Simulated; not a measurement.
**CH₆AlFSi: a spread of methods, bases and states**

How do the results and run time of CH₆AlFSi respond when the settings are drawn wide?

The runs use an electronic-structure code, Gaussian basis; the settings change from run to run.

### Step 1. The geometry

The geometry comes from an earlier relaxation with PBE0-D4 in a triple-zeta def2 set; it is a stationary point, not always the lowest conformer.

SMILES `C[SiH2][AlH][F]`, 10 atoms, charge 0, spin multiplicity 1.

Atoms are counted from 1 here; the program's logs count them from 0.

Bond lengths: C1–Si2 1.882 Å, C1–H5 1.092 Å, C1–H6 1.092 Å, C1–H7 1.092 Å, Si2–Al3 2.453 Å, Si2–H8 1.493 Å, Si2–H9 1.493 Å, Al3–F4 1.655 Å, Al3–H10 1.586 Å. Angles: Si2–C1–H5 110.6°, Si2–C1–H6 111.0°, Si2–C1–H7 111.0°, H5–C1–H6 108.1°, H5–C1–H7 108.1°, H6–C1–H7 107.9°, C1–Si2–Al3 113.1°, C1–Si2–H8 109.7°, C1–Si2–H9 109.6°, Al3–Si2–H8 109.0°, Al3–Si2–H9 108.9°, H8–Si2–H9 106.3°, Si2–Al3–F4 117.3°, Si2–Al3–H10 127.4°, F4–Al3–H10 115.3°.

### Step 2. B2PLYP/def2-mTZVPP

This run has charge -1, multiplicity 2, density fitting with def2-universal-jkfit, high accuracy, the search for lower states set to full.

in.yaml reads:

```yaml
crystal:
  periodic: [false, false, false]
  atoms:
    - {symbol: C, position_ang: [0.209297, 1.522079, -0.549673]}
    - {symbol: Si, position_ang: [-0.487299, 0.185710, 0.578060]}
    - {symbol: Al, position_ang: [0.320467, -2.061867, 0.018486]}
    - {symbol: F, position_ang: [-0.271321, -3.324426, 0.910083]}
    - {symbol: H, position_ang: [-0.171004, 2.504877, -0.262813]}
    - {symbol: H, position_ang: [-0.069924, 1.340836, -1.589900]}
    - {symbol: H, position_ang: [1.299761, 1.551099, -0.495344]}
    - {symbol: H, position_ang: [-1.978743, 0.197971, 0.509594]}
    - {symbol: H, position_ang: [-0.129160, 0.490375, 1.995546]}
    - {symbol: H, position_ang: [1.361127, -2.457853, -1.111041]}
basis:
  gaussian: {orbitals: def2-mTZVPP, fitting: {mean_field: def2-universal-jkfit}}
total_charge: -1
magnetization: {spin_polarized: true, initial_magnetization: 1}
hamiltonian: {xc: {name: B2PLYP}}
accuracy: high
scf: {lower_state_search: full}
```

Started as:

```bash
$ dft run in.yaml --threads 2 --pin off --events-out ev --progress --plain --max-ram 4352MiB
```

Output:

```text
Functional definition: B2PLYP
  name "B2PLYP"
  cite "Grimme, J. Chem. Phys. 124, 034108 (2006) doi:10.1063/1.2148954"
  cite "Becke, Phys. Rev. A 38, 3098 (1988) doi:10.1103/PhysRevA.38.3098"
  cite "Lee, Yang & Parr, Phys. Rev. B 37, 785 (1988) doi:10.1103/PhysRevB.37.785"
  parameter a = 0.53
  parameter c = 0.27
  exchange = (1 - a)*b88_x + a*exact_x
  correlation = (1 - c)*lyp_c + c*(mp2_os + mp2_ss)
516 factors; integrals over basis functions are off by at most 1.6e0 eV
mean field evaluation 1: about -18313.7543 eV, gradient 1.6e1 eV
mean field evaluation 2: about -18313.7532 eV, gradient 1.6e1 eV
mean field evaluation 4: about -18314.9975 eV, gradient 1.7e0 eV
mean field evaluation 8: about -18315.0154 eV, gradient 6.8e-2 eV
mean field evaluation 16: about -18315.0155 eV, gradient 7.3e-5 eV
mean field evaluation 32: about -18314.9423 eV, gradient 3.3e0 eV
mean field evaluation 64: about -18313.2604 eV, gradient 1.1e0 eV
mean field -18315.01547899 eV, -673.0644044897 hartree, gradient 8.7e-8 eV, S^2 0.756809; 2 other end points of the search recorded, 0 dependent functions left out
12 core orbitals not correlated: weight in the atoms' cores, before any rotation towards them, 1.000 or more for the frozen orbitals, at most 0.000 for the correlated occupied ones
reference -18315.01550947 eV, -673.0644056096 hartree; 13, 12 occupied and 97, 98 virtual orbitals, 516 factors
second order -17.98772638 eV of doubles, -0.00000000 eV of singles
Total energy: -18319.87219559 eV, -673.2428855326 hartree
```

It took 15 s on 2 threads of Arm Neoverse V1, shared host.

⟨S²⟩ 0.757.

### Step 3. B2GP-PLYP/def2-TZVPD

in.yaml: that of step 2 with these lines changed.

```diff
@@ -14,7 +14,3 @@
 basis:
-  gaussian: {orbitals: def2-mTZVPP, fitting: {mean_field: def2-universal-jkfit}}
-total_charge: -1
-magnetization: {spin_polarized: true, initial_magnetization: 1}
-hamiltonian: {xc: {name: B2PLYP}}
-accuracy: high
-scf: {lower_state_search: full}
+  gaussian: {orbitals: def2-TZVPD}
+hamiltonian: {xc: {name: B2GP-PLYP}}
```

The command is unchanged.

Output:

```text
Functional definition: B2GP-PLYP
  name "B2GP-PLYP"
  cite "Karton, Tarnopolsky, Lamère, Schatz & Martin, J. Phys. Chem. A 112, 12868 (2008) doi:10.1021/jp801805p"
  cite "Becke, Phys. Rev. A 38, 3098 (1988) doi:10.1103/PhysRevA.38.3098"
  cite "Lee, Yang & Parr, Phys. Rev. B 37, 785 (1988) doi:10.1103/PhysRevB.37.785"
  parameter a = 0.65
  parameter c = 0.36
  exchange = (1 - a)*b88_x + a*exact_x
  correlation = (1 - c)*lyp_c + c*(mp2_os + mp2_ss)
1477 factors; integrals over basis functions are off by at most 9.4e-4 eV
mean field evaluation 1: about -18307.0245 eV, gradient 4.7e1 eV
mean field evaluation 2: about -18307.0605 eV, gradient 4.7e1 eV
mean field evaluation 4: about -18311.3648 eV, gradient 4.6e0 eV
mean field evaluation 8: about -18311.4126 eV, gradient 3.5e-1 eV
mean field evaluation 16: about -18311.4128 eV, gradient 3.3e-5 eV
mean field -18311.41281443 eV, -672.9320090089 hartree, gradient 7.8e-6 eV, S^2 0.000000; 0 other end points of the search recorded, 0 dependent functions left out
12 core orbitals not correlated: weight in the atoms' cores, before any rotation towards them, 1.000 or more for the frozen orbitals, at most 0.000 for the correlated occupied ones
reference -18311.41296980 eV, -672.9320147185 hartree; 12, 12 occupied and 193, 193 virtual orbitals, 1477 factors
second order -19.36955085 eV of doubles, -0.00000000 eV of singles
Total energy: -18318.38600810 eV, -673.1882691497 hartree
```

Wall time 9.5 s (2 threads of Arm Neoverse V1, shared host); peak memory 0.56 GiB.

### Step 4. CAM-B3LYP/def2-TZVP

This run has unrestricted orbitals, finite nuclei.

in.yaml: that of step 3 with these lines changed.

```diff
@@ -14,3 +14,4 @@
 basis:
-  gaussian: {orbitals: def2-TZVPD}
-hamiltonian: {xc: {name: B2GP-PLYP}}
+  gaussian: {orbitals: def2-TZVP, nuclear_model: gaussian}
+magnetization: {spin_polarized: true, initial_magnetization: 0}
+hamiltonian: {xc: {name: CAM-B3LYP}}
```

The command is unchanged.

Output:

```text
Functional definition: CAM-B3LYP
  name "CAM-B3LYP"
  cite "Yanai, Tew & Handy, Chem. Phys. Lett. 393, 51 (2004) doi:10.1016/j.cplett.2004.06.011"
  cite "Iikura, Tsuneda, Yanai & Hirao, J. Chem. Phys. 115, 3540 (2001) doi:10.1063/1.1383587"
  cite "Becke, Phys. Rev. A 38, 3098 (1988) doi:10.1103/PhysRevA.38.3098"
  cite "Lee, Yang & Parr, Phys. Rev. B 37, 785 (1988) doi:10.1103/PhysRevB.37.785"
  cite "Vosko, Wilk & Nusair, Can. J. Phys. 58, 1200 (1980) doi:10.1139/p80-159"
  parameter alpha = 0.19
  parameter beta = 0.46
  parameter omega = 0.33/bohr
  parameter ac = 0.81
  # Exact exchange under (alpha + beta erf(omega r))/r, Becke's under what is left of 1/r.
  exchange = (1 - alpha - beta)*b88_x + beta*b88_x_sr(omega) + alpha*exact_x + beta*exact_x_lr(omega)
  correlation = (1 - ac)*vwn5_c + ac*lyp_c
1120 factors; their error is unknown
327 factors; integrals over basis functions are off by at most 1.9e-5 eV
mean field evaluation 1: about -18323.4146 eV, gradient 4.0e1 eV
mean field evaluation 2: about -18321.2119 eV, gradient 5.0e1 eV
mean field evaluation 4: about -18329.3558 eV, gradient 1.7e0 eV
mean field evaluation 8: about -18329.3672 eV, gradient 4.1e-2 eV
mean field evaluation 16: about -18329.4011 eV, gradient 1.5e-5 eV
mean field -18329.40114108 eV, -673.5930678202 hartree, gradient 1.5e-5 eV, S^2 0.000000; 0 other end points of the search recorded, 0 dependent functions left out
reference -18329.40128723 eV, -673.5930731914 hartree; 24, 24 occupied and 148, 148 virtual orbitals, 1120 factors
Total energy: -18329.40128723 eV, -673.5930731914 hartree
```

It took 6 s on 2 threads of Arm Neoverse V1, shared host; peak memory 0.55 GiB.

⟨S²⟩ 0.000.

### Step 5. RPA/aug-cc-pVTZ

Set apart from the defaults: a point charge of 0.50 e beside it, relativity set to scalar, high accuracy.

in.yaml: that of step 4 with these lines changed.

```diff
@@ -14,4 +14,5 @@
 basis:
-  gaussian: {orbitals: def2-TZVP, nuclear_model: gaussian}
-magnetization: {spin_polarized: true, initial_magnetization: 0}
-hamiltonian: {xc: {name: CAM-B3LYP}}
+  gaussian: {orbitals: aug-cc-pVTZ, point_charges: [{charge: 0.50, position_ang: [5.898, 0.170, -0.817]}]}
+hamiltonian: {xc: {name: r2SCAN}, pseudopotentials: {relativity: scalar}}
+correlation: {method: rpa}
+accuracy: high
```

The command is unchanged.

Output:

```text
Functional definition: r2SCAN
  name "r2SCAN"
  cite "Furness, Kaplan, Ning, Perdew & Sun, J. Phys. Chem. Lett. 11, 8208 (2020) doi:10.1021/acs.jpclett.0c02405"
  cite "Furness, Kaplan, Ning, Perdew & Sun, J. Phys. Chem. Lett. 11, 9248 (2020) doi:10.1021/acs.jpclett.0c03077"
  parent r2scan
  parameter k0 = 0.174
  parameter k1 = 0.065
  parameter a1 = 4.9479
  exchange = r2scan_x(k0 = k0, k1 = k1, a1 = a1)
  correlation = r2scan_c
5046 factors; integrals over basis functions are off by at most 3.4e-9 eV
mean field evaluation 1: about -18344.7266 eV, gradient 7.1e1 eV
mean field evaluation 2: about -18344.7244 eV, gradient 7.1e1 eV
mean field evaluation 4: about -18354.3118 eV, gradient 2.2e1 eV
mean field evaluation 8: about -18355.1228 eV, gradient 4.3e-1 eV
mean field evaluation 16: about -18355.1232 eV, gradient 1.1e-4 eV
mean field -18355.12322142 eV, -674.5383368378 hartree, gradient 1.4e-8 eV, S^2 0.000000; 0 other end points of the search recorded, 0 dependent functions left out
12 core orbitals not correlated: weight in the atoms' cores, before any rotation towards them, 1.000 or more for the frozen orbitals, at most 0.000 for the correlated occupied ones
reference -18307.99104846 eV, -672.8062614288 hartree; 12, 12 occupied and 306, 306 virtual orbitals, 5046 factors
Total energy: -18337.19445985 eV, -673.8794670025 hartree
Relativity: scalar
```

Run time: 2.2 min. Hardware: 2 threads of Arm Neoverse V1, shared host; peak memory 3.6 GiB.

### Step 6. CAM-B3LYP/6-31++G**

in.yaml: that of step 5 with these lines changed.

```diff
@@ -14,5 +14,4 @@
 basis:
-  gaussian: {orbitals: aug-cc-pVTZ, point_charges: [{charge: 0.50, position_ang: [5.898, 0.170, -0.817]}]}
-hamiltonian: {xc: {name: r2SCAN}, pseudopotentials: {relativity: scalar}}
-correlation: {method: rpa}
-accuracy: high
+  gaussian: {orbitals: "6-31++G**"}
+hamiltonian: {xc: {name: CAM-B3LYP}}
+output: {forces: true}
```

Same command.

Output:

```text
Functional definition: CAM-B3LYP
  name "CAM-B3LYP"
  cite "Yanai, Tew & Handy, Chem. Phys. Lett. 393, 51 (2004) doi:10.1016/j.cplett.2004.06.011"
  cite "Iikura, Tsuneda, Yanai & Hirao, J. Chem. Phys. 115, 3540 (2001) doi:10.1063/1.1383587"
  cite "Becke, Phys. Rev. A 38, 3098 (1988) doi:10.1103/PhysRevA.38.3098"
  cite "Lee, Yang & Parr, Phys. Rev. B 37, 785 (1988) doi:10.1103/PhysRevB.37.785"
  cite "Vosko, Wilk & Nusair, Can. J. Phys. 58, 1200 (1980) doi:10.1139/p80-159"
  parameter alpha = 0.19
  parameter beta = 0.46
  parameter omega = 0.33/bohr
  parameter ac = 0.81
  # Exact exchange under (alpha + beta erf(omega r))/r, Becke's under what is left of 1/r.
  exchange = (1 - alpha - beta)*b88_x + beta*b88_x_sr(omega) + alpha*exact_x + beta*exact_x_lr(omega)
  correlation = (1 - ac)*vwn5_c + ac*lyp_c
1034 factors; integrals over basis functions are off by at most 1.8e-3 eV
364 factors; integrals over basis functions are off by at most 2.6e-5 eV
mean field evaluation 1: about -18319.8915 eV, gradient 5.7e1 eV
mean field evaluation 2: about -18317.9239 eV, gradient 6.9e1 eV
mean field evaluation 4: about -18326.5238 eV, gradient 2.4e0 eV
mean field evaluation 8: about -18326.6244 eV, gradient 7.7e-2 eV
mean field evaluation 16: about -18326.6245 eV, gradient 1.9e-5 eV
mean field -18326.62445924 eV, -673.4910266449 hartree, gradient 1.9e-5 eV, S^2 0.000000; 0 other end points of the search recorded, 0 dependent functions left out
the calculation of the forces begins
reference -18326.62464365 eV, -673.4910334217 hartree; 24, 24 occupied and 96, 96 virtual orbitals, 1034 factors
Total energy: -18326.62464365 eV, -673.4910334217 hartree
Atom 0 at     0.209297     1.522079    -0.549673 Å, force     0.012155     0.021813    -0.020073 eV/Å
Atom 1 at    -0.487299     0.185710     0.578060 Å, force    -0.104746    -0.151903     0.158855 eV/Å
Atom 2 at     0.320467    -2.061867     0.018486 Å, force     0.238713     0.458978    -0.344871 eV/Å
Atom 3 at    -0.271321    -3.324426     0.910083 Å, force    -0.202042    -0.433826     0.304183 eV/Å
Atom 4 at    -0.171004     2.504877    -0.262813 Å, force    -0.000754     0.047634    -0.008111 eV/Å
Atom 5 at    -0.069924     1.340836    -1.589900 Å, force    -0.004436     0.021358    -0.053267 eV/Å
Atom 6 at     1.299761     1.551099    -0.495344 Å, force     0.047393     0.029050    -0.010276 eV/Å
Atom 7 at    -1.978743     0.197971     0.509594 Å, force     0.071659     0.010857    -0.000018 eV/Å
Atom 8 at    -0.129160     0.490375     1.995546 Å, force    -0.015983    -0.006073    -0.071902 eV/Å
Atom 9 at     1.361127    -2.457853    -1.111041 Å, force    -0.041957     0.002112     0.045480 eV/Å
Dipole moment:     0.139187     0.397106    -0.236033 e Å
```

Wall time 3.6 s (2 threads of Arm Neoverse V1, shared host).

Largest force 0.622 eV/Å, dipole 2.32 D.

### Step 7. B3LYP/def2-TZVPP

Set apart from the defaults: atoms shaken by 0.15 Å, D4 dispersion, relativity set to none.

in.yaml reads:

```yaml
crystal:
  periodic: [false, false, false]
  atoms:
    - {symbol: C, position_ang: [0.259609, 1.454034, -0.757454]}
    - {symbol: Si, position_ang: [-0.624492, 0.337653, 0.379908]}
    - {symbol: Al, position_ang: [0.416553, -2.073293, -0.236674]}
    - {symbol: F, position_ang: [-0.370725, -3.485430, 1.142249]}
    - {symbol: H, position_ang: [-0.167674, 2.711222, -0.317415]}
    - {symbol: H, position_ang: [-0.203912, 1.287593, -1.641016]}
    - {symbol: H, position_ang: [1.283281, 1.506939, -0.631306]}
    - {symbol: H, position_ang: [-1.789740, 0.169378, 0.631957]}
    - {symbol: H, position_ang: [-0.013618, 0.304307, 1.721089]}
    - {symbol: H, position_ang: [1.259094, -2.342333, -1.007622]}
basis:
  gaussian: {orbitals: def2-TZVPP}
hamiltonian: {xc: {name: B3LYP}, dispersion: d4, pseudopotentials: {relativity: none}}
```

Same command.

Output:

```text
Functional definition: B3LYP
  name "B3LYP"
  cite "Stephens, Devlin, Chabalowski & Frisch, J. Phys. Chem. 98, 11623 (1994) doi:10.1021/j100096a001"
  cite "Becke, Phys. Rev. A 38, 3098 (1988) doi:10.1103/PhysRevA.38.3098"
  cite "Lee, Yang & Parr, Phys. Rev. B 37, 785 (1988) doi:10.1103/PhysRevB.37.785"
  cite "Vosko, Wilk & Nusair, Can. J. Phys. 58, 1200 (1980) doi:10.1139/p80-159"
  parameter a0 = 0.2
  parameter ax = 0.72
  parameter ac = 0.81
  exchange = (1 - a0 - ax)*slater_x + ax*b88_x + a0*exact_x
  correlation = (1 - ac)*vwn_rpa_c + ac*lyp_c
1274 factors; their error is unknown
mean field evaluation 1: about -18315.5943 eV, gradient 7.0e1 eV
mean field evaluation 2: about -18268.9772 eV, gradient 1.7e2 eV
mean field evaluation 4: about -18325.3811 eV, gradient 1.0e1 eV
mean field evaluation 8: about -18325.5949 eV, gradient 1.8e-1 eV
mean field evaluation 16: about -18325.6164 eV, gradient 9.6e-5 eV
mean field -18325.61643811 eV, -673.4539825517 hartree, gradient 1.8e-5 eV, S^2 0.000000; 0 other end points of the search recorded, 0 dependent functions left out
reference -18325.61673479 eV, -673.4539934545 hartree; 24, 24 occupied and 206, 206 virtual orbitals, 1274 factors
Total energy: -18325.92701906 eV, -673.4653961911 hartree
```

It took 3.9 s on 2 threads of Arm Neoverse V1, shared host.

### Step 8. PBE/def2-TZVPD

Options: coordinates scaled by 1.05.

in.yaml reads:

```yaml
crystal:
  periodic: [false, false, false]
  atoms:
    - {symbol: C, position_ang: [0.219762, 1.598183, -0.577156]}
    - {symbol: Si, position_ang: [-0.511664, 0.194995, 0.606963]}
    - {symbol: Al, position_ang: [0.336491, -2.164960, 0.019410]}
    - {symbol: F, position_ang: [-0.284887, -3.490648, 0.955587]}
    - {symbol: H, position_ang: [-0.179555, 2.630121, -0.275953]}
    - {symbol: H, position_ang: [-0.073421, 1.407877, -1.669395]}
    - {symbol: H, position_ang: [1.364749, 1.628654, -0.520111]}
    - {symbol: H, position_ang: [-2.077681, 0.207870, 0.535074]}
    - {symbol: H, position_ang: [-0.135618, 0.514893, 2.095323]}
    - {symbol: H, position_ang: [1.429184, -2.580746, -1.166593]}
basis:
  gaussian: {orbitals: def2-TZVPD}
hamiltonian: {xc: {name: PBE}}
output: {forces: true}
```

Launched as before.

Output:

```text
Functional definition: PBE
  name "PBE"
  cite "Perdew, Burke & Ernzerhof, Phys. Rev. Lett. 77, 3865 (1996) doi:10.1103/PhysRevLett.77.3865"
  parent pbe
  parameter kappa = 0.804
  parameter beta = 0.06672455060314922
  exchange = pbe_x(kappa = kappa, mu = beta*pi^2/3)
  correlation = pbe_c(beta = beta)
1216 factors; their error is unknown
mean field evaluation 1: about -18307.2841 eV, gradient 7.1e1 eV
mean field evaluation 2: about -18266.1152 eV, gradient 1.6e2 eV
mean field evaluation 4: about -18317.4736 eV, gradient 1.4e1 eV
mean field evaluation 8: about -18317.8879 eV, gradient 1.7e-1 eV
mean field evaluation 16: about -18317.8666 eV, gradient 4.9e-4 eV
mean field -18317.86664852 eV, -673.1691830370 hartree, gradient 3.0e-5 eV, S^2 0.000000; 0 other end points of the search recorded, 0 dependent functions left out
the calculation of the forces begins
reference -18317.86671370 eV, -673.1691854326 hartree; 24, 24 occupied and 193, 193 virtual orbitals, 1216 factors
Total energy: -18317.86671370 eV, -673.1691854326 hartree
Atom 0 at     0.219762     1.598183    -0.577156 Å, force     0.123386     0.208808    -0.195731 eV/Å
Atom 1 at    -0.511664     0.194995     0.606963 Å, force    -0.054108     0.337779    -0.000370 eV/Å
Atom 2 at     0.336491    -2.164960     0.019410 Å, force    -0.208053    -0.516848     0.332999 eV/Å
Atom 3 at    -0.284887    -3.490648     0.955587 Å, force     0.488496     1.051039    -0.738172 eV/Å
Atom 4 at    -0.179555     2.630121    -0.275953 Å, force     0.449957    -1.224451    -0.327141 eV/Å
Atom 5 at    -0.073421     1.407877    -1.669395 Å, force     0.328979     0.203527     1.293553 eV/Å
Atom 6 at     1.364749     1.628654    -0.520111 Å, force    -1.348951    -0.053935    -0.046146 eV/Å
Atom 7 at    -2.077681     0.207870     0.535074 Å, force     0.953868     0.005565     0.033460 eV/Å
Atom 8 at    -0.135618     0.514893     2.095323 Å, force    -0.220857    -0.182925    -0.911061 eV/Å
Atom 9 at     1.429184    -2.580746    -1.166593 Å, force    -0.512716     0.171440     0.558610 eV/Å
Dipole moment:     0.142862     0.435367    -0.247456 e Å
```

Wall time 4.7 s (2 threads of Arm Neoverse V1, shared host).

Largest force 1.374 eV/Å, dipole 2.50 D.

### Step 9. wPBEh/def2-TZVP

Options: charge -1, multiplicity 2.

in.yaml reads:

```yaml
crystal:
  periodic: [false, false, false]
  atoms:
    - {symbol: C, position_ang: [0.209297, 1.522079, -0.549673]}
    - {symbol: Si, position_ang: [-0.487299, 0.185710, 0.578060]}
    - {symbol: Al, position_ang: [0.320467, -2.061867, 0.018486]}
    - {symbol: F, position_ang: [-0.271321, -3.324426, 0.910083]}
    - {symbol: H, position_ang: [-0.171004, 2.504877, -0.262813]}
    - {symbol: H, position_ang: [-0.069924, 1.340836, -1.589900]}
    - {symbol: H, position_ang: [1.299761, 1.551099, -0.495344]}
    - {symbol: H, position_ang: [-1.978743, 0.197971, 0.509594]}
    - {symbol: H, position_ang: [-0.129160, 0.490375, 1.995546]}
    - {symbol: H, position_ang: [1.361127, -2.457853, -1.111041]}
basis:
  gaussian: {orbitals: def2-TZVP}
total_charge: -1
magnetization: {spin_polarized: true, initial_magnetization: 1}
hamiltonian: {xc: {name: wPBEh}}
```

Same command.

Output:

```text
Functional definition: wPBEh
  name "wPBEh"
  cite "Heyd, Scuseria & Ernzerhof, J. Chem. Phys. 118, 8207 (2003) doi:10.1063/1.1564060"
  cite "Krukau, Vydrov, Izmaylov & Scuseria, J. Chem. Phys. 125, 224106 (2006) doi:10.1063/1.2404663"
  cite "Heyd & Scuseria, J. Chem. Phys. 120, 7274 (2004) doi:10.1063/1.1668634"
  cite "Ernzerhof & Perdew, J. Chem. Phys. 109, 3313 (1998) doi:10.1063/1.476928"
  cite "Perdew, Burke & Ernzerhof, Phys. Rev. Lett. 77, 3865 (1996) doi:10.1103/PhysRevLett.77.3865"
  parent pbe
  parameter a = 0.25
  parameter omega = 0.11/bohr
  exchange = wpbe_x - a*pbe_x_sr(omega) + a*exact_x_sr(omega)
  correlation = pbe_c
1147 factors; their error is unknown
95 factors; integrals over basis functions are off by at most 5.9e-7 eV
mean field evaluation 1: about -18317.7968 eV, gradient 2.6e1 eV
mean field evaluation 2: about -18315.9605 eV, gradient 3.1e1 eV
mean field evaluation 4: about -18321.1322 eV, gradient 1.1e0 eV
mean field evaluation 8: about -18321.1884 eV, gradient 3.9e-2 eV
mean field evaluation 16: about -18321.1884 eV, gradient 4.2e-5 eV
mean field -18321.18838291 eV, -673.2912545245 hartree, gradient 4.2e-5 eV, S^2 0.756889; 1 other end points of the search recorded, 0 dependent functions left out
reference -18321.18843603 eV, -673.2912564764 hartree; 25, 24 occupied and 147, 148 virtual orbitals, 1147 factors
Total energy: -18321.18843603 eV, -673.2912564764 hartree
```

Run time: 7.5 s. Hardware: 2 threads of Arm Neoverse V1, shared host; peak memory 0.5 GiB.

⟨S²⟩ 0.757.

### Step 10. All runs side by side

| level | charge | multiplicity | geometry | functions | energy (eV) | time |
| --- | --- | --- | --- | --- | --- | --- |
| B2PLYP/def2-mTZVPP | -1 | 2 | relaxed | 122 | -18319.872 | 15 s |
| B2GP-PLYP/def2-TZVPD | 0 | 1 | relaxed | 217 | -18318.386 | 9.5 s |
| CAM-B3LYP/def2-TZVP | 0 | 1 | relaxed | 172 | -18329.401 | 6 s |
| RPA/aug-cc-pVTZ | 0 | 1 | relaxed, point charge | 330 | -18337.194 | 2.2 min |
| CAM-B3LYP/6-31++G** | 0 | 1 | relaxed | 120 | -18326.625 | 3.6 s |
| B3LYP/def2-TZVPP | 0 | 1 | shaken | 230 | -18325.927 | 3.9 s |
| PBE/def2-TZVPD | 0 | 1 | scaled | 217 | -18317.867 | 4.7 s |
| wPBEh/def2-TZVP | -1 | 2 | relaxed | 172 | -18321.188 | 7.5 s |

### Step 11. Results

| quantity | value |
| --- | --- |
| runs | 8 |
| quickest | CAM-B3LYP/6-31++G**, 3.6 s |
| slowest | RPA/aug-cc-pVTZ, 2.2 min |
| spread of total energies, same state and geometry | 11.0 eV |

**Reading.** Run time spans a factor of 36, from CAM-B3LYP/6-31++G** to RPA/aug-cc-pVTZ. The jobs differ in tasks and options as well as level. The totals spread over 11 eV; they can't be compared across methods or bases. Relativity, where set, shifts totals too. At the PBE0-D4/def2-TZVP geometry and in the same state, other levels leave forces up to 0.62 eV/Å (CAM-B3LYP/6-31++G**), against 1.4 eV/Å where the atoms were moved.
